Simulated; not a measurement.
# C₁₈H₁₂: a spread of methods and bases

How do the results and run time of C₁₈H₁₂ respond when the settings are drawn wide?

The runs use an electronic-structure code, Gaussian basis; the settings change from run to run.

### 1 The relaxed structure

The structure was relaxed beforehand with PBE0-D4 in a triple-zeta def2 set.

30 atoms, charge 0, spin multiplicity 1.

Atoms are counted from 1 here; the program's logs count them from 0.

Bond lengths: C1–C2 1.414 Å, C1–C18 1.363 Å, C1–H19 1.084 Å, C2–C3 1.363 Å, C2–H20 1.084 Å, C3–C4 1.417 Å, C3–H21 1.085 Å, C4–C5 1.398 Å, C4–C17 1.426 Å, C5–C6 1.383 Å, C5–H22 1.083 Å, C6–C7 1.431 Å, C6–C15 1.454 Å, C7–C8 1.432 Å, C7–C16 1.384 Å, C8–C9 1.347 Å, C8–H23 1.085 Å, C9–C10 1.433 Å and more. Angles: C2–C1–C18 120.4°, C2–C1–H19 119.5°, C18–C1–H19 120.1°, C1–C2–C3 120.4°, C1–C2–H20 119.5°, C3–C2–H20 120.1°, C2–C3–C4 120.8°, C2–C3–H21 120.5°, C4–C3–H21 118.7°, C3–C4–C5 122.0°, C3–C4–C17 118.7°, C5–C4–C17 119.3°, C4–C5–C6 122.3°, C4–C5–H22 117.4°, C6–C5–H22 120.3°, C5–C6–C7 118.2°, C5–C6–C15 122.9°, C7–C6–C15 118.9° and more.

### 2 RPA/STO-3G

Set apart from the defaults: unrestricted orbitals, density fitting with def2-universal-jkfit, correlated electrons set to outside_noble_gas.

Contents of in.yaml:

```yaml
crystal:
  periodic: [false, false, false]
  atoms:
    - {symbol: C, position_ang: [-1.855981, 4.189580, 1.111957]}
    - {symbol: C, position_ang: [-0.901419, 4.434647, 0.097782]}
    - {symbol: C, position_ang: [-0.185830, 3.405774, -0.439074]}
    - {symbol: C, position_ang: [-0.382626, 2.074824, 0.005853]}
    - {symbol: C, position_ang: [0.337602, 1.001485, -0.527214]}
    - {symbol: C, position_ang: [0.150396, -0.299905, -0.097630]}
    - {symbol: C, position_ang: [-0.817719, -0.540800, 0.928236]}
    - {symbol: C, position_ang: [-1.034081, -1.877643, 1.392592]}
    - {symbol: C, position_ang: [-0.343322, -2.914855, 0.882262]}
    - {symbol: C, position_ang: [0.636418, -2.723618, -0.145421]}
    - {symbol: C, position_ang: [1.345076, -3.817261, -0.662685]}
    - {symbol: C, position_ang: [2.288130, -3.649352, -1.648232]}
    - {symbol: C, position_ang: [2.544458, -2.369319, -2.141958]}
    - {symbol: C, position_ang: [1.858460, -1.283664, -1.646389]}
    - {symbol: C, position_ang: [0.891793, -1.426277, -0.641829]}
    - {symbol: C, position_ang: [-1.535171, 0.515916, 1.461899]}
    - {symbol: C, position_ang: [-1.345706, 1.828808, 1.028443]}
    - {symbol: C, position_ang: [-2.071487, 2.921671, 1.564019]}
    - {symbol: H, position_ang: [-2.416610, 5.018416, 1.528641]}
    - {symbol: H, position_ang: [-0.741571, 5.448403, -0.250945]}
    - {symbol: H, position_ang: [0.547224, 3.591216, -1.217182]}
    - {symbol: H, position_ang: [1.061146, 1.223223, -1.302263]}
    - {symbol: H, position_ang: [-1.773425, -2.034521, 2.170727]}
    - {symbol: H, position_ang: [-0.516205, -3.923580, 1.242077]}
    - {symbol: H, position_ang: [1.134610, -4.805902, -0.268297]}
    - {symbol: H, position_ang: [2.829235, -4.503107, -2.039146]}
    - {symbol: H, position_ang: [3.286625, -2.226689, -2.918913]}
    - {symbol: H, position_ang: [2.079021, -0.303449, -2.048878]}
    - {symbol: H, position_ang: [-2.266033, 0.316477, 2.239749]}
    - {symbol: H, position_ang: [-2.802979, 2.729473, 2.341819]}
basis:
  gaussian: {orbitals: STO-3G, fitting: {mean_field: def2-universal-jkfit}}
magnetization: {spin_polarized: true, initial_magnetization: 0}
hamiltonian: {xc: {name: PBE0}}
correlation: {method: rpa, electrons: outside_noble_gas}
```

Started as:

```sh
dft run in.yaml --threads 10 --pin off --events-out ev --progress --plain --max-ram 110592MiB --backend cpu
```

The log of the run:

```text
Functional definition: PBE0
  name "PBE0"
  cite "Adamo & Barone, J. Chem. Phys. 110, 6158 (1999) doi:10.1063/1.478522"
  cite "Perdew, Burke & Ernzerhof, Phys. Rev. Lett. 77, 3865 (1996) doi:10.1103/PhysRevLett.77.3865"
  parent pbe
  parameter a = 0.25
  parameter kappa = 0.804
  parameter beta = 0.06672455060314922
  exchange = (1 - a)*pbe_x(kappa = kappa, mu = beta*pi^2/3) + a*exact_x
  correlation = pbe_c(beta = beta)
1566 factors; integrals over basis functions are off by at most 3.8e-3 eV
mean field evaluation 1: about -18612.2045 eV, gradient 6.7e0 eV
mean field evaluation 2: about -18612.1995 eV, gradient 6.7e0 eV
mean field evaluation 4: about -18612.5026 eV, gradient 2.7e0 eV
mean field evaluation 8: about -18612.5481 eV, gradient 2.9e-2 eV
mean field evaluation 16: about -18612.5481 eV, gradient 8.8e-6 eV
mean field -18612.54810800 eV, -683.9985269308 hartree, gradient 1.6e-6 eV, S^2 0.000000; 2 other end points of the search recorded, 0 dependent functions left out
18 core orbitals not correlated: weight in the atoms' cores, before any rotation towards them, 1.000 or more for the frozen orbitals, at most 0.000 for the correlated occupied ones
reference -18510.80357886 eV, -680.2594844498 hartree; 42, 42 occupied and 42, 42 virtual orbitals, 1566 factors
Total energy: -18552.05716133 eV, -681.7755256430 hartree
```

It took 4.9 s on 10 threads of AMD EPYC 7R13, shared host; peak memory 0.72 GiB.

⟨S²⟩ 0.000.

### 3 B97M-V/def2-SVP

This run has atoms shaken by 0.08 Å, relativity set to scalar.

Contents of in.yaml:

```yaml
crystal:
  periodic: [false, false, false]
  atoms:
    - {symbol: C, position_ang: [-1.929624, 4.198855, 0.887249]}
    - {symbol: C, position_ang: [-1.042408, 4.361472, 0.230027]}
    - {symbol: C, position_ang: [-0.393731, 3.411614, -0.402873]}
    - {symbol: C, position_ang: [-0.504735, 2.102179, 0.029385]}
    - {symbol: C, position_ang: [0.236144, 0.860381, -0.579205]}
    - {symbol: C, position_ang: [0.098103, -0.368410, -0.046878]}
    - {symbol: C, position_ang: [-0.868134, -0.564854, 0.898088]}
    - {symbol: C, position_ang: [-1.167535, -1.711552, 1.330764]}
    - {symbol: C, position_ang: [-0.375922, -2.864222, 0.927199]}
    - {symbol: C, position_ang: [0.669429, -2.737975, -0.149502]}
    - {symbol: C, position_ang: [1.340900, -3.871948, -0.563637]}
    - {symbol: C, position_ang: [2.359239, -3.519194, -1.554713]}
    - {symbol: C, position_ang: [2.570643, -2.334012, -2.032538]}
    - {symbol: C, position_ang: [1.913307, -1.284557, -1.635260]}
    - {symbol: C, position_ang: [0.991725, -1.338148, -0.658656]}
    - {symbol: C, position_ang: [-1.486233, 0.544333, 1.416967]}
    - {symbol: C, position_ang: [-1.418472, 1.705292, 1.000286]}
    - {symbol: C, position_ang: [-2.189846, 2.894452, 1.502111]}
    - {symbol: H, position_ang: [-2.230996, 5.120579, 1.685767]}
    - {symbol: H, position_ang: [-0.744905, 5.553498, -0.202964]}
    - {symbol: H, position_ang: [0.542933, 3.558668, -1.259386]}
    - {symbol: H, position_ang: [1.086459, 1.159177, -1.396655]}
    - {symbol: H, position_ang: [-1.882283, -2.095335, 2.268142]}
    - {symbol: H, position_ang: [-0.591330, -3.852877, 1.197238]}
    - {symbol: H, position_ang: [1.218528, -4.840635, -0.286390]}
    - {symbol: H, position_ang: [2.735043, -4.411612, -2.067397]}
    - {symbol: H, position_ang: [3.338928, -2.183877, -2.968759]}
    - {symbol: H, position_ang: [2.035037, -0.210373, -2.005595]}
    - {symbol: H, position_ang: [-2.206235, 0.295761, 2.140759]}
    - {symbol: H, position_ang: [-2.812761, 2.734274, 2.473922]}
basis:
  gaussian: {orbitals: def2-SVP}
hamiltonian: {xc: {name: B97M-V}, pseudopotentials: {relativity: scalar}}
output: {forces: true}
```

Started as:

```sh
dft run in.yaml --threads 10 --pin off --events-out ev --progress --plain --max-ram 110592MiB --backend cuda --devices 0, --max-vram 75GiB
```

The log of the run (excerpt; [...] marks lines left out):

```text
Functional definition: B97M-V
  name "B97M-V"
  cite "Mardirossian & Head-Gordon, J. Chem. Phys. 142, 074111 (2015) doi:10.1063/1.4907719"
  cite "Becke, J. Chem. Phys. 107, 8554 (1997) doi:10.1063/1.475007"
  cite "Vydrov & Van Voorhis, J. Chem. Phys. 133, 244103 (2010) doi:10.1063/1.3521275"
  # Of w^i u^j: cxij and so on, Table III.
[...]
  gx(w, u) = cx00 + cx01*u + cx02*u^2 + (cx10 + cx11*u)*w
  gss(w, u) = css00 + css02*u^2 + css10*w + (css32*w^3 + css42*w^4)*u^2
  gos(w, u) = cos00 + cos01*u + cos03*u^3 + cos10*w + cos32*w^3*u^2
[...]
      + integral(e_c_pw_mod_opposite_spin*gos(b97_w_opposite, b97_u_opposite)) + vv10(b, c)
3540 factors; their error is unknown
[...]
mean field -18845.61425517 eV, -692.5635498613 hartree, gradient 4.0e-5 eV, S^2 0.000000; 0 other end points of the search recorded, 0 dependent functions left out
[...]
Atom 20 at     0.542933     3.558668    -1.259386 Å, force    -2.978310    -0.005568     2.527660 eV/Å
Atom 21 at     1.086459     1.159177    -1.396655 Å, force    -2.350906    -0.874710     2.094487 eV/Å
Atom 22 at    -1.882283    -2.095335     2.268142 Å, force     1.452015     2.005561    -2.647646 eV/Å
Atom 23 at    -0.591330    -3.852877     1.197238 Å, force    -0.481813    -1.412004     0.868980 eV/Å
Atom 24 at     1.218528    -4.840635    -0.286390 Å, force    -0.685502    -2.863661     1.051368 eV/Å
Atom 25 at     2.735043    -4.411612    -2.067397 Å, force     0.684901     0.300897     0.164673 eV/Å
Atom 26 at     3.338928    -2.183877    -2.968759 Å, force    -1.822598    -0.525859     2.444402 eV/Å
Atom 27 at     2.035037    -0.210373    -2.005595 Å, force     0.524224    -1.809201    -0.137395 eV/Å
Atom 28 at    -2.206235     0.295761     2.140759 Å, force    -1.105474    -0.200739     1.259577 eV/Å
Atom 29 at    -2.812761     2.734274     2.473922 Å, force     0.832174     0.581750    -2.012015 eV/Å
Dipole moment:     0.068751    -0.205477     0.038778 e Å
```

Run time: 3.2 s. Hardware: 1 × H100 with 10 threads of AMD EPYC 7R13, shared host; peak host memory 1.1 GiB.

Largest force 31.919 eV/Å, dipole 1.06 D.

### 4 B2GP-PLYP/cc-pVTZ

Set apart from the defaults: atoms shaken by 0.03 Å, relativity set to scalar, high accuracy.

Contents of in.yaml:

```yaml
crystal:
  periodic: [false, false, false]
  atoms:
    - {symbol: C, position_ang: [-1.890861, 4.157873, 1.129177]}
    - {symbol: C, position_ang: [-0.918397, 4.421758, 0.189548]}
    - {symbol: C, position_ang: [-0.167483, 3.408940, -0.430555]}
    - {symbol: C, position_ang: [-0.314712, 2.040820, 0.038913]}
    - {symbol: C, position_ang: [0.359559, 1.036152, -0.530874]}
    - {symbol: C, position_ang: [0.085497, -0.282349, -0.081937]}
    - {symbol: C, position_ang: [-0.835481, -0.525999, 0.890867]}
    - {symbol: C, position_ang: [-0.961628, -1.887325, 1.368567]}
    - {symbol: C, position_ang: [-0.288935, -2.905396, 0.911676]}
    - {symbol: C, position_ang: [0.615734, -2.699339, -0.126777]}
    - {symbol: C, position_ang: [1.317427, -3.837807, -0.666627]}
    - {symbol: C, position_ang: [2.263688, -3.675668, -1.713615]}
    - {symbol: C, position_ang: [2.494852, -2.345685, -2.175598]}
    - {symbol: C, position_ang: [1.822414, -1.307525, -1.652479]}
    - {symbol: C, position_ang: [0.874039, -1.394357, -0.648395]}
    - {symbol: C, position_ang: [-1.516607, 0.517403, 1.482102]}
    - {symbol: C, position_ang: [-1.329055, 1.811496, 0.985216]}
    - {symbol: C, position_ang: [-2.086826, 2.967036, 1.577464]}
    - {symbol: H, position_ang: [-2.404776, 5.000311, 1.532517]}
    - {symbol: H, position_ang: [-0.720707, 5.479113, -0.268063]}
    - {symbol: H, position_ang: [0.543797, 3.596316, -1.198735]}
    - {symbol: H, position_ang: [1.092372, 1.212513, -1.331810]}
    - {symbol: H, position_ang: [-1.760004, -1.987009, 2.190498]}
    - {symbol: H, position_ang: [-0.579795, -3.929679, 1.222596]}
    - {symbol: H, position_ang: [1.126780, -4.777377, -0.231168]}
    - {symbol: H, position_ang: [2.826806, -4.478276, -2.016365]}
    - {symbol: H, position_ang: [3.293941, -2.217561, -2.906273]}
    - {symbol: H, position_ang: [2.101802, -0.228873, -2.052781]}
    - {symbol: H, position_ang: [-2.319352, 0.298496, 2.210624]}
    - {symbol: H, position_ang: [-2.821041, 2.718496, 2.301259]}
basis:
  gaussian: {orbitals: cc-pVTZ}
hamiltonian: {xc: {name: B2GP-PLYP}, pseudopotentials: {relativity: scalar}}
accuracy: high
output: {forces: true}
```

Same command.

The log of the run (excerpt; [...] marks lines left out):

```text
Functional definition: B2GP-PLYP
  name "B2GP-PLYP"
  cite "Karton, Tarnopolsky, Lamère, Schatz & Martin, J. Phys. Chem. A 112, 12868 (2008) doi:10.1021/jp801805p"
  cite "Becke, Phys. Rev. A 38, 3098 (1988) doi:10.1103/PhysRevA.38.3098"
  cite "Lee, Yang & Parr, Phys. Rev. B 37, 785 (1988) doi:10.1103/PhysRevB.37.785"
[...]
13000 factors; integrals over basis functions are off by at most 2.2e-7 eV
[...]
mean field -18821.64605777 eV, -691.6827348530 hartree, gradient 4.7e-8 eV, S^2 0.000000; 0 other end points of the search recorded, 0 dependent functions left out; unrestricted orbitals would lower it
18 core orbitals not correlated: weight in the atoms' cores, before any rotation towards them, 1.000 or more for the frozen orbitals, at most 0.000 for the correlated occupied ones
[...]
Atom 20 at     0.543797     3.596316    -1.198735 Å, force     0.348314     0.338197    -0.365552 eV/Å
Atom 21 at     1.092372     1.212513    -1.331810 Å, force    -0.525169    -0.019539     0.657035 eV/Å
Atom 22 at    -1.760004    -1.987009     2.190498 Å, force     1.382131    -0.160531    -1.345093 eV/Å
Atom 23 at    -0.579795    -3.929679     1.222596 Å, force     0.654446     0.804744    -0.115236 eV/Å
Atom 24 at     1.126780    -4.777377    -0.231168 Å, force    -0.138174    -0.973868     0.313635 eV/Å
Atom 25 at     2.826806    -4.478276    -2.016365 Å, force     1.109593    -1.620248    -0.918873 eV/Å
Atom 26 at     3.293941    -2.217561    -2.906273 Å, force    -0.436916     0.222653     0.141710 eV/Å
Atom 27 at     2.101802    -0.228873    -2.052781 Å, force    -0.638348    -2.526413     0.818281 eV/Å
Atom 28 at    -2.319352     0.298496     2.210624 Å, force     0.734384     0.265913    -0.363233 eV/Å
Atom 29 at    -2.821041     2.718496     2.301259 Å, force    -0.454738    -0.072569     0.542295 eV/Å
Dipole moment:    -0.015868     0.001976     0.009687 e Å
```

Wall time 32 s (1 × H100 with 10 threads of AMD EPYC 7R13, shared host); peak host memory 24 GiB.

Largest force 5.732 eV/Å, dipole 0.09 D.

### 5 CAM-B3LYP/STO-3G

Options: unrestricted orbitals, density fitting with def2-universal-jkfit.

Contents of in.yaml:

```yaml
crystal:
  periodic: [false, false, false]
  atoms:
    - {symbol: C, position_ang: [-1.855981, 4.189580, 1.111957]}
    - {symbol: C, position_ang: [-0.901419, 4.434647, 0.097782]}
    - {symbol: C, position_ang: [-0.185830, 3.405774, -0.439074]}
    - {symbol: C, position_ang: [-0.382626, 2.074824, 0.005853]}
    - {symbol: C, position_ang: [0.337602, 1.001485, -0.527214]}
    - {symbol: C, position_ang: [0.150396, -0.299905, -0.097630]}
    - {symbol: C, position_ang: [-0.817719, -0.540800, 0.928236]}
    - {symbol: C, position_ang: [-1.034081, -1.877643, 1.392592]}
    - {symbol: C, position_ang: [-0.343322, -2.914855, 0.882262]}
    - {symbol: C, position_ang: [0.636418, -2.723618, -0.145421]}
    - {symbol: C, position_ang: [1.345076, -3.817261, -0.662685]}
    - {symbol: C, position_ang: [2.288130, -3.649352, -1.648232]}
    - {symbol: C, position_ang: [2.544458, -2.369319, -2.141958]}
    - {symbol: C, position_ang: [1.858460, -1.283664, -1.646389]}
    - {symbol: C, position_ang: [0.891793, -1.426277, -0.641829]}
    - {symbol: C, position_ang: [-1.535171, 0.515916, 1.461899]}
    - {symbol: C, position_ang: [-1.345706, 1.828808, 1.028443]}
    - {symbol: C, position_ang: [-2.071487, 2.921671, 1.564019]}
    - {symbol: H, position_ang: [-2.416610, 5.018416, 1.528641]}
    - {symbol: H, position_ang: [-0.741571, 5.448403, -0.250945]}
    - {symbol: H, position_ang: [0.547224, 3.591216, -1.217182]}
    - {symbol: H, position_ang: [1.061146, 1.223223, -1.302263]}
    - {symbol: H, position_ang: [-1.773425, -2.034521, 2.170727]}
    - {symbol: H, position_ang: [-0.516205, -3.923580, 1.242077]}
    - {symbol: H, position_ang: [1.134610, -4.805902, -0.268297]}
    - {symbol: H, position_ang: [2.829235, -4.503107, -2.039146]}
    - {symbol: H, position_ang: [3.286625, -2.226689, -2.918913]}
    - {symbol: H, position_ang: [2.079021, -0.303449, -2.048878]}
    - {symbol: H, position_ang: [-2.266033, 0.316477, 2.239749]}
    - {symbol: H, position_ang: [-2.802979, 2.729473, 2.341819]}
basis:
  gaussian: {orbitals: STO-3G, fitting: {mean_field: def2-universal-jkfit}}
magnetization: {spin_polarized: true, initial_magnetization: 0}
hamiltonian: {xc: {name: CAM-B3LYP}}
output: {forces: true}
```

Started as:

```sh
dft run in.yaml --threads 10 --pin off --events-out ev --progress --plain --max-ram 110592MiB --backend cpu
```

The log of the run (excerpt; [...] marks lines left out):

```text
Functional definition: CAM-B3LYP
  name "CAM-B3LYP"
  cite "Yanai, Tew & Handy, Chem. Phys. Lett. 393, 51 (2004) doi:10.1016/j.cplett.2004.06.011"
  cite "Iikura, Tsuneda, Yanai & Hirao, J. Chem. Phys. 115, 3540 (2001) doi:10.1063/1.1383587"
  cite "Becke, Phys. Rev. A 38, 3098 (1988) doi:10.1103/PhysRevA.38.3098"
  cite "Lee, Yang & Parr, Phys. Rev. B 37, 785 (1988) doi:10.1103/PhysRevB.37.785"
  cite "Vosko, Wilk & Nusair, Can. J. Phys. 58, 1200 (1980) doi:10.1139/p80-159"
[...]
  # Exact exchange under (alpha + beta erf(omega r))/r, Becke's under what is left of 1/r.
[...]
1566 factors; integrals over basis functions are off by at most 3.8e-3 eV
1566 factors; integrals over basis functions are off by at most 3.3e-7 eV
[...]
Atom 20 at     0.547224     3.591216    -1.217182 Å, force     0.286228     0.063616    -0.302335 eV/Å
Atom 21 at     1.061146     1.223223    -1.302263 Å, force     0.287924     0.049534    -0.300764 eV/Å
Atom 22 at    -1.773425    -2.034521     2.170727 Å, force    -0.292118    -0.043942     0.304233 eV/Å
Atom 23 at    -0.516205    -3.923580     1.242077 Å, force    -0.052300    -0.400606     0.126581 eV/Å
Atom 24 at     1.134610    -4.805902    -0.268297 Å, force    -0.079353    -0.381683     0.150151 eV/Å
Atom 25 at     2.829235    -4.503107    -2.039146 Å, force     0.235566    -0.358124    -0.174135 eV/Å
Atom 26 at     3.286625    -2.226689    -2.918913 Å, force     0.316811     0.046361    -0.329694 eV/Å
Atom 27 at     2.079021    -0.303449    -2.048878 Å, force     0.064452     0.425474    -0.143323 eV/Å
Atom 28 at    -2.266033     0.316477     2.239749 Å, force    -0.261348    -0.064159     0.277004 eV/Å
Atom 29 at    -2.802979     2.729473     2.341819 Å, force    -0.284121    -0.083184     0.303867 eV/Å
Dipole moment:     0.000984     0.003074    -0.001416 e Å
```

Wall time 4.4 s (10 threads of AMD EPYC 7R13, shared host); peak memory 1.2 GiB.

Largest force 0.897 eV/Å, dipole 0.02 D, ⟨S²⟩ 0.000.

### 6 rPW86-PBE/def2-TZVPP

Set apart from the defaults: unrestricted orbitals, D3(BJ) with three-body dispersion.

in.yaml: that of step 5 with these lines changed.

```diff
@@ -34,5 +34,5 @@
 basis:
-  gaussian: {orbitals: STO-3G, fitting: {mean_field: def2-universal-jkfit}}
+  gaussian: {orbitals: def2-TZVPP}
 magnetization: {spin_polarized: true, initial_magnetization: 0}
-hamiltonian: {xc: {name: CAM-B3LYP}}
+hamiltonian: {xc: {name: rPW86-PBE}, dispersion: d3bjatm}
 output: {forces: true}
```

Started as:

```sh
dft run in.yaml --threads 10 --pin off --events-out ev --progress --plain --max-ram 110592MiB --backend cuda --devices 0, --max-vram 75GiB
```

The log of the run (excerpt; [...] marks lines left out):

```text
Functional definition: rPW86-PBE
  name "rPW86-PBE"
  cite "Murray, Lee & Langreth, J. Chem. Theory Comput. 5, 2754 (2009) doi:10.1021/ct900365q"
  cite "Perdew, Burke & Ernzerhof, Phys. Rev. Lett. 77, 3865 (1996) doi:10.1103/PhysRevLett.77.3865"
  parent pbe
[...]
3948 factors; their error is unknown
[...]
mean field -18912.25612068 eV, -695.0125932473 hartree, gradient 4.0e-5 eV, S^2 0.000000; 0 other end points of the search recorded, 0 dependent functions left out
[...]
reference -18912.25629962 eV, -695.0125998233 hartree; 60, 60 occupied and 666, 666 virtual orbitals, 3948 factors
Total energy: -18913.44782123 eV, -695.0563874348 hartree
Atom 0 at    -1.855981     4.189580     1.111957 Å, force    -0.127498     0.450161     0.046439 eV/Å
Atom 1 at    -0.901419     4.434647     0.097782 Å, force    -0.071602     0.464360    -0.011675 eV/Å
[...]
Atom 20 at     0.547224     3.591216    -1.217182 Å, force     0.078550     0.013888    -0.082379 eV/Å
Atom 21 at     1.061146     1.223223    -1.302263 Å, force     0.080707     0.023603    -0.086080 eV/Å
Atom 22 at    -1.773425    -2.034521     2.170727 Å, force    -0.081200    -0.008426     0.083962 eV/Å
Atom 23 at    -0.516205    -3.923580     1.242077 Å, force    -0.011635    -0.111559     0.032398 eV/Å
Atom 24 at     1.134610    -4.805902    -0.268297 Å, force    -0.022535    -0.103420     0.041635 eV/Å
Atom 25 at     2.829235    -4.503107    -2.039146 Å, force     0.057556    -0.085945    -0.043617 eV/Å
Atom 26 at     3.286625    -2.226689    -2.918913 Å, force     0.077734     0.010121    -0.081019 eV/Å
Atom 27 at     2.079021    -0.303449    -2.048878 Å, force     0.021212     0.107663    -0.041147 eV/Å
Atom 28 at    -2.266033     0.316477     2.239749 Å, force    -0.079784    -0.017458     0.084253 eV/Å
Atom 29 at    -2.802979     2.729473     2.341819 Å, force    -0.076135    -0.025298     0.082050 eV/Å
Dipole moment:     0.006300     0.000301    -0.006217 e Å
```

Wall time 6 s (1 × H100 with 10 threads of AMD EPYC 7R13, shared host); peak host memory 1.8 GiB.

Largest force 0.470 eV/Å, dipole 0.04 D, ⟨S²⟩ 0.000.

### 7 HF/def2-TZVPD

in.yaml: that of step 6 with these lines changed.

```diff
@@ -34,5 +34,3 @@
 basis:
-  gaussian: {orbitals: def2-TZVPP}
-magnetization: {spin_polarized: true, initial_magnetization: 0}
-hamiltonian: {xc: {name: rPW86-PBE}, dispersion: d3bjatm}
-output: {forces: true}
+  gaussian: {orbitals: def2-TZVPD}
+hamiltonian: {xc: {name: HF}}
```

Launched as before.

The log of the run:

```text
Functional definition: HF
  name "HF"
  cite "Fock, Z. Phys. 61, 126 (1930) doi:10.1007/BF01340294"
  parent pbe
  exchange = exact_x
  correlation = 0
5112 factors; their error is unknown
mean field evaluation 1: about -18734.7039 eV, gradient 5.8e1 eV
mean field evaluation 2: about -18743.9107 eV, gradient 2.0e1 eV
mean field evaluation 4: about -18745.1485 eV, gradient 1.6e0 eV
mean field evaluation 8: about -18745.1569 eV, gradient 7.5e-2 eV
mean field evaluation 16: about -18735.1363 eV, gradient 5.8e1 eV
mean field -18745.50481588 eV, -688.8845958241 hartree, gradient 2.1e-5 eV, S^2 0.000000; 0 other end points of the search recorded, 0 dependent functions left out
reference -18745.50481588 eV, -688.8845958241 hartree; 60, 60 occupied and 714, 714 virtual orbitals, 5112 factors
Total energy: -18745.50481588 eV, -688.8845958241 hartree
```

It took 3.7 s on 1 × H100 with 10 threads of AMD EPYC 7R13, shared host; peak host memory 1.4 GiB.

(Part 1 of 2 ends here.)
